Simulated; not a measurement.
# C₂H₇FInN: single points with varied inputs, part 2 of 2

Gaussian basis; the settings change from run to run. Earlier steps stand in the parts before.

## Step 8: PBE0-DH/x2c-TZVPPall

This run has atoms shaken by 0.08 Å, the search for lower states set to off.

File in.yaml:

```yaml
crystal:
  periodic: [false, false, false]
  atoms:
    - {symbol: C, position_ang: [-1.805654, -0.031329, 1.291688]}
    - {symbol: N, position_ang: [-0.651645, 0.815450, 1.098770]}
    - {symbol: In, position_ang: [0.872504, 0.621540, -0.222584]}
    - {symbol: C, position_ang: [1.499624, -0.862601, -1.678006]}
    - {symbol: F, position_ang: [1.965579, 2.116520, -0.217437]}
    - {symbol: H, position_ang: [-2.778115, 0.476318, 1.160410]}
    - {symbol: H, position_ang: [-1.640976, -1.048370, 0.747948]}
    - {symbol: H, position_ang: [-1.549856, -0.508510, 2.424918]}
    - {symbol: H, position_ang: [-0.683880, 1.683940, 1.577981]}
    - {symbol: H, position_ang: [2.299985, -0.378109, -2.189689]}
    - {symbol: H, position_ang: [0.653770, -0.979241, -2.427581]}
    - {symbol: H, position_ang: [1.718361, -1.621880, -1.257026]}
basis:
  gaussian: {orbitals: x2c-TZVPPall}
hamiltonian: {xc: {name: PBE0-DH}}
scf: {lower_state_search: off}
output: {forces: true}
```

Started as:

```sh
dft run in.yaml --threads 2 --pin off --events-out ev --progress --plain --max-ram 32768MiB --backend cpu
```

What it wrote:

```text
Functional definition: PBE0-DH
  name "PBE0-DH"
  cite "Brémond & Adamo, J. Chem. Phys. 135, 024106 (2011) doi:10.1063/1.3604569"
  cite "Perdew, Burke & Ernzerhof, Phys. Rev. Lett. 77, 3865 (1996) doi:10.1103/PhysRevLett.77.3865"
  parameter a = 1/2
  parameter c = 1/8
  exchange = (1 - a)*pbe_x + a*exact_x
  correlation = (1 - c)*pbe_c + c*(mp2_os + mp2_ss)
these checks for a lower state are left out or cut short: starts, cluster_reference, orbital_swaps, neighbouring_geometries, increment
1896 factors; integrals over basis functions are off by at most 1.1e-3 eV
mean field evaluation 1: about -166395.5446 eV, gradient 7.4e1 eV
mean field evaluation 2: about -166395.5986 eV, gradient 7.4e1 eV
mean field evaluation 4: about -166405.9976 eV, gradient 1.2e1 eV
mean field evaluation 8: about -166406.3019 eV, gradient 9.4e-1 eV
mean field evaluation 16: about -166406.3034 eV, gradient 5.1e-4 eV
mean field -166406.30336964 eV, -6115.3188545908 hartree, gradient 5.2e-6 eV, S^2 0.000000; 0 other end points of the search recorded, 0 dependent functions left out
22 core orbitals not correlated: weight in the atoms' cores, before any rotation towards them, 1.000 or more for the frozen orbitals, at most 0.000 for the correlated occupied ones
reference -166406.30339502 eV, -6115.3188555233 hartree; 20, 20 occupied and 240, 240 virtual orbitals, 1896 factors
second order -37.43938443 eV of doubles, -0.00000000 eV of singles
the calculation of the forces begins
Total energy: -166410.98331807 eV, -6115.4908395234 hartree
Relativity: scalar
Atom 0 at    -1.805654    -0.031329     1.291688 Å, force     2.720148    -3.052768     2.885030 eV/Å
Atom 1 at    -0.651645     0.815450     1.098770 Å, force     0.382590    -0.175032    -1.526429 eV/Å
Atom 2 at     0.872504     0.621540    -0.222584 Å, force    -2.038193    -2.553247    -0.198574 eV/Å
Atom 3 at     1.499624    -0.862601    -1.678006 Å, force    -4.756897    10.242477    -5.678618 eV/Å
Atom 4 at     1.965579     2.116520    -0.217437 Å, force     1.614469     2.322358     0.151917 eV/Å
Atom 5 at    -2.778115     0.476318     1.160410 Å, force     0.469225    -0.731946     0.170042 eV/Å
Atom 6 at    -1.640976    -1.048370     0.747948 Å, force    -0.874585     2.168901     0.228975 eV/Å
Atom 7 at    -1.549856    -0.508510     2.424918 Å, force    -1.962412     1.387777    -2.445736 eV/Å
Atom 8 at    -0.683880     1.683940     1.577981 Å, force    -0.188292     0.394203     0.372080 eV/Å
Atom 9 at     2.299985    -0.378109    -2.189689 Å, force     0.661823     0.078839    -0.246459 eV/Å
Atom 10 at     0.653770    -0.979241    -2.427581 Å, force     1.086638    -0.068222     1.109936 eV/Å
Atom 11 at     1.718361    -1.621880    -1.257026 Å, force     2.885485   -10.013341     5.177836 eV/Å
Dipole moment:    -0.292368    -0.439473    -0.071206 e Å
Checks for a lower state left out: starts, cluster_reference, orbital_swaps, neighbouring_geometries, increment
```

Run time: 59 s. Hardware: 2 threads, shared host; peak memory 1.1 GiB.

Largest force 12.641 eV/Å, dipole 2.56 D.

## Step 9: B2PLYP/def2-mTZVPP

File in.yaml:

```yaml
crystal:
  periodic: [false, false, false]
  atoms:
    - {symbol: C, position_ang: [-1.715852, -0.070020, 1.336503]}
    - {symbol: N, position_ang: [-0.622664, 0.812290, 1.009381]}
    - {symbol: In, position_ang: [0.842743, 0.579138, -0.317809]}
    - {symbol: C, position_ang: [1.477166, -0.870359, -1.730823]}
    - {symbol: F, position_ang: [1.933503, 2.212915, -0.177798]}
    - {symbol: H, position_ang: [-2.696420, 0.384307, 1.142156]}
    - {symbol: H, position_ang: [-1.665935, -0.980816, 0.733921]}
    - {symbol: H, position_ang: [-1.701272, -0.385735, 2.388035]}
    - {symbol: H, position_ang: [-0.619323, 1.669760, 1.538704]}
    - {symbol: H, position_ang: [2.355289, -0.485847, -2.247139]}
    - {symbol: H, position_ang: [0.683277, -1.064370, -2.451660]}
    - {symbol: H, position_ang: [1.729488, -1.801273, -1.223461]}
basis:
  gaussian: {orbitals: def2-mTZVPP}
hamiltonian: {xc: {name: B2PLYP}}
output: {forces: true}
```

Launched as before.

What it wrote:

```text
Functional definition: B2PLYP
  name "B2PLYP"
  cite "Grimme, J. Chem. Phys. 124, 034108 (2006) doi:10.1063/1.2148954"
  cite "Becke, Phys. Rev. A 38, 3098 (1988) doi:10.1103/PhysRevA.38.3098"
  cite "Lee, Yang & Parr, Phys. Rev. B 37, 785 (1988) doi:10.1103/PhysRevB.37.785"
  parameter a = 0.53
  parameter c = 0.27
  exchange = (1 - a)*b88_x + a*exact_x
  correlation = (1 - c)*lyp_c + c*(mp2_os + mp2_ss)
1553 factors; integrals over basis functions are off by at most 1.2e-3 eV
mean field evaluation 1: about -11542.4890 eV, gradient 7.0e1 eV
mean field evaluation 2: about -11542.5326 eV, gradient 7.0e1 eV
mean field evaluation 4: about -11551.6124 eV, gradient 1.0e1 eV
mean field evaluation 8: about -11551.8357 eV, gradient 6.6e-1 eV
mean field evaluation 16: about -11551.8365 eV, gradient 5.2e-4 eV
mean field -11551.83652914 eV, -424.5221623299 hartree, gradient 2.6e-6 eV, S^2 0.000000; 0 other end points of the search recorded, 0 dependent functions left out
8 core orbitals not correlated: weight in the atoms' cores, before any rotation towards them, 1.000 or more for the frozen orbitals, at most 0.000 for the correlated occupied ones
reference -11551.83672761 eV, -424.5221696235 hartree; 20, 20 occupied and 129, 129 virtual orbitals, 1553 factors
second order -28.29508881 eV of doubles, -0.00000000 eV of singles
the calculation of the forces begins
Total energy: -11559.47640159 eV, -424.8029224638 hartree
Atom 0 at    -1.715852    -0.070020     1.336503 Å, force    -0.429560    -0.319842     0.145381 eV/Å
Atom 1 at    -0.622664     0.812290     1.009381 Å, force    -0.054333     0.188279     0.162291 eV/Å
Atom 2 at     0.842743     0.579138    -0.317809 Å, force    -0.009917    -0.181463    -0.104433 eV/Å
Atom 3 at     1.477166    -0.870359    -1.730823 Å, force     0.076938    -0.254601    -0.219517 eV/Å
Atom 4 at     1.933503     2.212915    -0.177798 Å, force     0.292728     0.422134     0.027094 eV/Å
Atom 5 at    -2.696420     0.384307     1.142156 Å, force     0.084293    -0.017508     0.015540 eV/Å
Atom 6 at    -1.665935    -0.980816     0.733921 Å, force     0.015575     0.063505     0.026221 eV/Å
Atom 7 at    -1.701272    -0.385735     2.388035 Å, force     0.010200     0.039812    -0.076704 eV/Å
Atom 8 at    -0.619323     1.669760     1.538704 Å, force     0.000574     0.060189     0.036753 eV/Å
Atom 9 at     2.355289    -0.485847    -2.247139 Å, force    -0.044288    -0.035459     0.015600 eV/Å
Atom 10 at     0.683277    -1.064370    -2.451660 Å, force     0.059778    -0.004336     0.021364 eV/Å
Atom 11 at     1.729488    -1.801273    -1.223461 Å, force    -0.001988     0.039291    -0.049589 eV/Å
Dipole moment:    -0.389737    -0.634183    -0.082509 e Å
```

Wall time 20 s (2 threads, shared host); peak memory 0.6 GiB.

Largest force 0.555 eV/Å, dipole 3.60 D.

## Step 10: The runs in one table

| level | charge | multiplicity | geometry | functions | energy (eV) | time |
| --- | --- | --- | --- | --- | --- | --- |
| revPBE/STO-3G | 0 | 1 | relaxed | 54 | -163614.323 | 2.7 s |
| r2SCAN0/def2-SVP | 0 | 1 | relaxed | 117 | -11561.338 | 16 s |
| wPBEh/def2-SVP | 0 | 1 | relaxed | 117 | -11558.013 | 11 s |
| wPBEh/ANO-RCC-VTZP | 0 | 1 | shaken | 286 | -166404.063 | 26 s |
| wB97/STO-3G | 1 | 2 | shaken | 54 | -161002.280 | 11 s |
| SVWN5/STO-3G | 0 | 1 | shaken | 54 | -160797.617 | 1.5 s |
| PBE0-DH/x2c-TZVPPall | 0 | 1 | shaken | 282 | -166410.983 | 59 s |
| B2PLYP/def2-mTZVPP | 0 | 1 | relaxed | 157 | -11559.476 | 20 s |

## Step 11: What came out

This closing draws on all 2 parts.

| quantity | value |
| --- | --- |
| runs | 8 |
| quickest | SVWN5/STO-3G, 1.5 s |
| slowest | PBE0-DH/x2c-TZVPPall, 59 s |
| spread of total energies, same state and geometry | 152056.3 eV |
| dipole, same state and geometry | 0.87 to 3.60 D |

PBE0-DH/x2c-TZVPPall took 40 times as long as SVWN5/STO-3G. The jobs differ in tasks and options as well as level. The totals spread over 152056 eV; they can't be compared across methods or bases. Some of these runs are scalar-relativistic and others not, which shifts the totals of all-electron atoms past neon by eV; core potentials, where a basis has them, take the core out of the total altogether. At the PBE0-D4/def2-TZVP geometry and in the same state, runs without warnings or point charges leave forces up to 5.60 eV/Å (revPBE/STO-3G), against 16.4 eV/Å where the atoms were moved.
